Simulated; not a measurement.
**CH4BFO: single points with varied inputs**

Aim: run CH4BFO under a spread of inputs, and see what each costs and gives.

The runs use an electronic-structure code, Gaussian basis; the settings change from run to run.

1 further run of the same task is left out (it didn't finish).

## Step 1: The geometry

The geometry comes from an earlier relaxation with PBE0-D4 in a triple-zeta def2 set; it is a stationary point, not always the lowest conformer.

SMILES `OBCF`, 8 atoms, charge 0, spin multiplicity 1.

Atoms are counted from 1 here; the program's logs count them from 0.

Bond lengths: O1–B2 1.352 Å, O1–H5 0.960 Å, B2–C3 1.572 Å, B2–H6 1.200 Å, C3–F4 1.389 Å, C3–H7 1.098 Å, C3–H8 1.098 Å. Angles: B2–O1–H5 113.6°, O1–B2–C3 116.8°, O1–B2–H6 121.2°, C3–B2–H6 122.0°, B2–C3–F4 112.6°, B2–C3–H7 110.8°, B2–C3–H8 110.7°, F4–C3–H7 108.1°, F4–C3–H8 108.1°, H7–C3–H8 106.3°.

## Step 2: r2SCAN/cc-pVTZ-DK

This run has charge +1, multiplicity 2, restricted open-shell orbitals, atoms shaken by 0.15 Å, a grid of angular degree 23, D3(BJ) dispersion.

File in.yaml:

```yaml
crystal:
  periodic: [false, false, false]
  atoms:
    - {symbol: O, position_ang: [-0.375302, 0.995512, -1.066273]}
    - {symbol: B, position_ang: [0.313028, 0.714009, -0.052793]}
    - {symbol: C, position_ang: [0.055393, -1.263264, 0.243869]}
    - {symbol: F, position_ang: [0.412520, -1.355618, 1.611763]}
    - {symbol: H, position_ang: [0.009940, 2.019129, -1.265604]}
    - {symbol: H, position_ang: [0.585080, 1.446516, 0.926781]}
    - {symbol: H, position_ang: [0.469587, -1.731317, -0.396421]}
    - {symbol: H, position_ang: [-1.189171, -1.487303, 0.108008]}
basis:
  gaussian: {orbitals: cc-pVTZ-DK, final_grid: {core_spheres: 8, valence_spheres: 7, degree: 23}}
total_charge: 1
magnetization: {spin_polarized: false, initial_magnetization: 1}
hamiltonian: {xc: {name: r2SCAN}, dispersion: d3bj}
output: {forces: true}
```

Command:

```sh
$ dft run in.yaml --threads 2 --pin off --events-out ev --progress --plain --max-ram 4352MiB
```

The program printed, shortened:

```text
Warning: the engine holds no damping parameters fitted to this dispersion correction and functional, so the run takes those fitted to r2scan beside the three-body term, which d3bj leaves out (hamiltonian.dispersion, under Limitations)
Functional definition: r2SCAN
  name "r2SCAN"
  cite "Furness, Kaplan, Ning, Perdew & Sun, J. Phys. Chem. Lett. 11, 8208 (2020) doi:10.1021/acs.jpclett.0c02405"
  cite "Furness, Kaplan, Ning, Perdew & Sun, J. Phys. Chem. Lett. 11, 9248 (2020) doi:10.1021/acs.jpclett.0c03077"
  parent r2scan
[...]
931 factors; their error is unknown
[...]
mean field -6534.08949238 eV, -240.1233598800 hartree, gradient 5.6e-5 eV, S^2 0.750000; 0 other end points of the search recorded, 0 dependent functions left out
[...]
reference -6534.08950361 eV, -240.1233602927 hartree; 16, 15 occupied and 160, 161 virtual orbitals, 931 factors
Total energy: -6534.11774304 eV, -240.1243980725 hartree
Relativity: scalar
Atom 0 at    -0.375302     0.995512    -1.066273 Å, force     1.206268     4.217358    -2.721187 eV/Å
Atom 1 at     0.313028     0.714009    -0.052793 Å, force    -0.362288    -0.427431     3.303486 eV/Å
Atom 2 at     0.055393    -1.263264     0.243869 Å, force    -9.316037     5.374713    11.192637 eV/Å
Atom 3 at     0.412520    -1.355618     1.611763 Å, force    -0.389649    -0.055901    -3.764591 eV/Å
Atom 4 at     0.009940     2.019129    -1.265604 Å, force    -1.877062    -3.208870    -0.037647 eV/Å
Atom 5 at     0.585080     1.446516     0.926781 Å, force     0.493126    -1.321501    -0.746413 eV/Å
Atom 6 at     0.469587    -1.731317    -0.396421 Å, force     7.000796    -6.017660    -7.859937 eV/Å
Atom 7 at    -1.189171    -1.487303     0.108008 Å, force     3.244847     1.439291     0.633652 eV/Å
Dipole moment:     0.093527     0.534637    -0.506168 e Å
```

It took 5.5 s on 2 threads of Arm Neoverse V1, shared host.

Largest force 15.523 eV/Å.

## Step 3: BLYP/def2-mTZVP

Set apart from the defaults: charge +1, multiplicity 2, density fitting with cc-pVTZ-jkfit, D4 dispersion.

File in.yaml:

```yaml
crystal:
  periodic: [false, false, false]
  atoms:
    - {symbol: O, position_ang: [-0.242210, 1.079490, -1.168597]}
    - {symbol: B, position_ang: [0.106698, 0.597613, 0.045448]}
    - {symbol: C, position_ang: [-0.021407, -0.954833, 0.254082]}
    - {symbol: F, position_ang: [0.362024, -1.355093, 1.527500]}
    - {symbol: H, position_ang: [-0.147107, 2.031211, -1.246331]}
    - {symbol: H, position_ang: [0.494300, 1.326984, 0.916608]}
    - {symbol: H, position_ang: [0.595505, -1.497464, -0.474339]}
    - {symbol: H, position_ang: [-1.055704, -1.284907, 0.089731]}
basis:
  gaussian: {orbitals: def2-mTZVP, fitting: {mean_field: cc-pVTZ-jkfit}}
total_charge: 1
magnetization: {spin_polarized: true, initial_magnetization: 1}
hamiltonian: {xc: {name: BLYP}, dispersion: d4}
```

The command is unchanged.

The program printed:

```text
Functional definition: BLYP
  name "BLYP"
  cite "Becke, Phys. Rev. A 38, 3098 (1988) doi:10.1103/PhysRevA.38.3098"
  cite "Lee, Yang & Parr, Phys. Rev. B 37, 785 (1988) doi:10.1103/PhysRevB.37.785"
  parameter beta = 0.0042
  parameter a = 0.04918
  parameter b = 0.132
  parameter c = 0.2533
  parameter d = 0.349
  exchange = b88_x(beta = beta)
  correlation = lyp_c(a = a, b = b, c = c, d = d)
436 factors; integrals over basis functions are off by at most 2.4e-1 eV
mean field evaluation 1: about -6514.8109 eV, gradient 7.4e1 eV
mean field evaluation 2: about -6436.6842 eV, gradient 1.5e2 eV
mean field evaluation 4: about -6532.1418 eV, gradient 2.1e1 eV
mean field evaluation 8: about -6533.7634 eV, gradient 6.2e-1 eV
mean field evaluation 16: about -6533.7666 eV, gradient 1.1e-4 eV
mean field evaluation 32: about -6533.5719 eV, gradient 6.0e0 eV
mean field -6533.76657800 eV, -240.1114929954 hartree, gradient 2.8e-5 eV, S^2 0.751554; 5 other end points of the search recorded, 0 dependent functions left out
reference -6533.76685532 eV, -240.1115031866 hartree; 16, 15 occupied and 77, 78 virtual orbitals, 436 factors
Total energy: -6533.94236633 eV, -240.1179530975 hartree
```

Wall time 3.2 s (2 threads of Arm Neoverse V1, shared host).

⟨S²⟩ 0.752.

## Step 4: revPBE0/def2-SVP

Options: atoms shaken by 0.08 Å, D3(BJ) dispersion, relativity set to scalar.

File in.yaml:

```yaml
crystal:
  periodic: [false, false, false]
  atoms:
    - {symbol: O, position_ang: [-0.324314, 1.017456, -1.199601]}
    - {symbol: B, position_ang: [0.055421, 0.751343, 0.168341]}
    - {symbol: C, position_ang: [-0.045689, -1.090212, 0.355577]}
    - {symbol: F, position_ang: [0.485208, -1.391534, 1.535525]}
    - {symbol: H, position_ang: [-0.106572, 2.071211, -1.237553]}
    - {symbol: H, position_ang: [0.665535, 1.295832, 1.015921]}
    - {symbol: H, position_ang: [0.682448, -1.530436, -0.471569]}
    - {symbol: H, position_ang: [-1.019036, -1.320194, 0.119068]}
basis:
  gaussian: {orbitals: def2-SVP}
hamiltonian: {xc: {name: revPBE0}, dispersion: d3bj, pseudopotentials: {relativity: scalar}}
```

Launched as before.

The program printed, shortened:

```text
Functional definition: revPBE0
  name "revPBE0"
  cite "Zhang & Yang, Phys. Rev. Lett. 80, 890 (1998) doi:10.1103/PhysRevLett.80.890"
  cite "Adamo & Barone, J. Chem. Phys. 110, 6158 (1999) doi:10.1063/1.478522"
  cite "Perdew, Burke & Ernzerhof, Phys. Rev. Lett. 77, 3865 (1996) doi:10.1103/PhysRevLett.77.3865"
[...]
835 factors; their error is unknown
[...]
mean field -6537.57552308 eV, -240.2514691455 hartree, gradient 3.0e-5 eV, S^2 0.000000; 0 other end points of the search recorded, 0 dependent functions left out
reference -6537.57554978 eV, -240.2514701266 hartree; 16, 16 occupied and 60, 60 virtual orbitals, 835 factors
Total energy: -6537.79776130 eV, -240.2596362495 hartree
Relativity: scalar
```

It took 0.95 s on 2 threads of Arm Neoverse V1, shared host.

## Step 5: RPBE/def2-mTZVPP

Set apart from the defaults: coordinates scaled by 1.25.

File in.yaml:

```yaml
crystal:
  periodic: [false, false, false]
  atoms:
    - {symbol: O, position_ang: [-0.302762, 1.349362, -1.460747]}
    - {symbol: B, position_ang: [0.133372, 0.747016, 0.056810]}
    - {symbol: C, position_ang: [-0.026758, -1.193541, 0.317603]}
    - {symbol: F, position_ang: [0.452530, -1.693866, 1.909375]}
    - {symbol: H, position_ang: [-0.183884, 2.539014, -1.557914]}
    - {symbol: H, position_ang: [0.617874, 1.658729, 1.145760]}
    - {symbol: H, position_ang: [0.744382, -1.871830, -0.592924]}
    - {symbol: H, position_ang: [-1.319630, -1.606134, 0.112163]}
basis:
  gaussian: {orbitals: def2-mTZVPP}
hamiltonian: {xc: {name: RPBE}}
output: {forces: true}
```

Same command.

The program printed, shortened:

```text
Functional definition: RPBE
  name "RPBE"
  cite "Hammer, Hansen & Nørskov, Phys. Rev. B 59, 7413 (1999) doi:10.1103/PhysRevB.59.7413"
  cite "Perdew, Burke & Ernzerhof, Phys. Rev. Lett. 77, 3865 (1996) doi:10.1103/PhysRevLett.77.3865"
[...]
893 factors; their error is unknown
[...]
mean field -6539.52923144 eV, -240.3232666031 hartree, gradient 2.6e-5 eV, S^2 0.000000; 0 other end points of the search recorded, 0 dependent functions left out
[...]
reference -6539.52926696 eV, -240.3232679087 hartree; 16, 16 occupied and 90, 90 virtual orbitals, 893 factors
Total energy: -6539.52926696 eV, -240.3232679087 hartree
Atom 0 at    -0.302762     1.349362    -1.460747 Å, force     1.624172     2.512950     3.857055 eV/Å
Atom 1 at     0.133372     0.747016     0.056810 Å, force    -0.254141     1.037172    -1.143434 eV/Å
Atom 2 at    -0.026758    -1.193541     0.317603 Å, force    -0.496148    -0.736861    -1.173865 eV/Å
Atom 3 at     0.452530    -1.693866     1.909375 Å, force    -1.195207     1.347394    -4.006741 eV/Å
Atom 4 at    -0.183884     2.539014    -1.557914 Å, force    -0.325642    -5.164608     0.985429 eV/Å
Atom 5 at     0.617874     1.658729     1.145760 Å, force    -1.161956    -2.153078    -2.624418 eV/Å
Atom 6 at     0.744382    -1.871830    -0.592924 Å, force    -2.203429     1.978733     3.114830 eV/Å
Atom 7 at    -1.319630    -1.606134     0.112163 Å, force     4.012352     1.178298     0.991144 eV/Å
Dipole moment:    -0.097176     0.454967    -0.453956 e Å
```

Run time: 1.3 s. Hardware: 2 threads of Arm Neoverse V1, shared host.

Largest force 5.268 eV/Å, dipole 3.12 D.

## Step 6: r2SCAN50/6-31++G**

This run has atoms shaken by 0.03 Å, finite nuclei, D3(BJ) dispersion, relativity set to none.

File in.yaml:

```yaml
crystal:
  periodic: [false, false, false]
  atoms:
    - {symbol: O, position_ang: [-0.216454, 1.093137, -1.162265]}
    - {symbol: B, position_ang: [0.114645, 0.548891, 0.077512]}
    - {symbol: C, position_ang: [0.014608, -0.942841, 0.280139]}
    - {symbol: F, position_ang: [0.344026, -1.349983, 1.516163]}
    - {symbol: H, position_ang: [-0.171181, 2.055273, -1.271271]}
    - {symbol: H, position_ang: [0.510362, 1.285725, 0.935025]}
    - {symbol: H, position_ang: [0.630050, -1.448757, -0.507377]}
    - {symbol: H, position_ang: [-1.039373, -1.280587, 0.107908]}
basis:
  gaussian: {orbitals: "6-31++G**", nuclear_model: gaussian}
hamiltonian: {xc: {name: r2SCAN50}, dispersion: d3bj, pseudopotentials: {relativity: none}}
```

The command is unchanged.

The program printed, shortened:

```text
Warning: the engine holds no damping parameters fitted to this dispersion correction and functional, so the run takes those fitted to r2scan50 beside the three-body term, which d3bj leaves out (hamiltonian.dispersion, under Limitations)
Functional definition: r2SCAN50
  name "r2SCAN50"
  cite "Bursch, Neugebauer, Ehlert & Grimme, J. Chem. Phys. 156, 134105 (2022) doi:10.1063/5.0086040"
  cite "Furness, Kaplan, Ning, Perdew & Sun, J. Phys. Chem. Lett. 11, 8208 (2020) doi:10.1021/acs.jpclett.0c02405"
  cite "Furness, Kaplan, Ning, Perdew & Sun, J. Phys. Chem. Lett. 11, 9248 (2020) doi:10.1021/acs.jpclett.0c03077"
  parent r2scan
[...]
1024 factors; their error is unknown
[...]
mean field -6538.72125276 eV, -240.2935739345 hartree, gradient 7.5e-5 eV, S^2 0.000000; 0 other end points of the search recorded, 0 dependent functions left out
reference -6538.72126870 eV, -240.2935745203 hartree; 16, 16 occupied and 84, 84 virtual orbitals, 1024 factors
Total energy: -6538.75395313 eV, -240.2947756507 hartree
```

It took 2.9 s on 2 threads of Arm Neoverse V1, shared host.

(Part 1 of 2 ends here.)
